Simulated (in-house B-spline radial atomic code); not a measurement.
**O⁻: ionisation energy by several methods**

Aim: the ionisation energy of O⁻ by several methods, each as the difference of two self-consistent energies (O⁻ and the next ion, [He] 2s2 2p4).

The numbers are computed with in-house B-spline radial atomic code version 1 (non-relativistic, several functionals, spin-polarised, exact exchange averaged over the configuration; spherical all-electron atom at the radial basis limit), except any that are marked as measured or tabulated.

## 1. The system

* element: oxygen (Z = 8)
* charge: -1
* electrons: 9
* configuration: [He] 2s2 2p5
* nucleus: point

Outer shells as boxes (Hund's rule):

[He] 2s2 2p5
```
[He] core
2s [↑↓]
2p [↑↓][↑↓][↑ ]
```

Where spins are not typed, each open shell is filled with up spins first.

The anion's configuration is assumed.

## 2. LC-ωPBE

Input settings:

```ini
Z = 8
electrons = 9.0
configuration = [He] 2s2 2p5
hamiltonian = nr
method = lc_wpbe
spin_polarised = True
exact_exchange = averaged over the configuration
```

Command:

```sh
$ python run_scf.py task.json out
```

The settings of every run stand in task.json; they run in order.

## 3. ωB97X

Settings: those of step 2 with these lines changed.

```diff
@@ -4,3 +4,3 @@
 hamiltonian = nr
-method = lc_wpbe
+method = wb97x
 spin_polarised = True
```

## 4. BHandHLYP

Settings: those of step 3 with these lines changed.

```diff
@@ -4,3 +4,3 @@
 hamiltonian = nr
-method = wb97x
+method = bhandhlyp
 spin_polarised = True
```

## 5. CAM-B3LYP

Settings: those of step 4 with these lines changed.

```diff
@@ -4,3 +4,3 @@
 hamiltonian = nr
-method = bhandhlyp
+method = camb3lyp
 spin_polarised = True
```

## 6. Hartree-Fock

Settings: those of step 5 with these lines changed.

```diff
@@ -4,3 +4,3 @@
 hamiltonian = nr
-method = camb3lyp
+method = hf
 spin_polarised = True
```

## 7. M06-2X

Settings: those of step 6 with these lines changed.

```diff
@@ -4,3 +4,3 @@
 hamiltonian = nr
-method = hf
+method = m062x
 spin_polarised = True
```

**Question.** The tabulated electron affinity is 1.46111 eV (measured; CRC Handbook (2014) and Andersen). What does each method give, and which comes nearest?

As calculated:

| method | rung | total energy (hartree) | ΔSCF (eV) | −ε highest (eV) | ΔSCF less tabulated (eV) |
| --- | --- | --- | --- | --- | --- |
| BHandHLYP | global hybrid | -75.1178 | 1.138 | 0.081 (2p down) | -0.323 |
| M06-2X | global hybrid | -75.1386 | 1.290 | 0.487 (2p down) | -0.171 |
| LC-ωPBE | range-separated hybrid | -75.1061 | 1.715 | 1.615 (2p down) | +0.253 |
| ωB97X | range-separated hybrid | -75.1325 | 1.612 | 1.363 (2p down) | +0.150 |
| CAM-B3LYP | range-separated hybrid | -75.1345 | 1.724 | 0.338 (2p down) | +0.263 |
| Hartree-Fock | Hartree-Fock | -74.7931 | -0.559 | 1.951 (2p down) | -2.020 |

What this shows: Against the tabulated electron affinity, 1.46111 eV (measured; CRC Handbook (2014) and Andersen), the best here is ωB97X (+0.150 eV) and the worst Hartree-Fock (-2.020 eV, or 138 %). Mean absolute error by rung (exchange-only levels left out): global hybrid 0.25 eV, range-separated hybrid 0.22 eV, Hartree-Fock 2.02 eV. Open shells are averaged (over orientations, and over spins where the run is restricted), while tables refer to the lowest levels.

Members of this set that are not shown: 6 did not converge.

**Sources of the measured values.**

CRC Handbook (2014) and Andersen reports: electron affinity of O 1.46111 eV.

Cost: 6 timed runs behind this needed 0.4 to 0.96 s of wall time each (median 0.76 s), on one thread (processor not recorded).
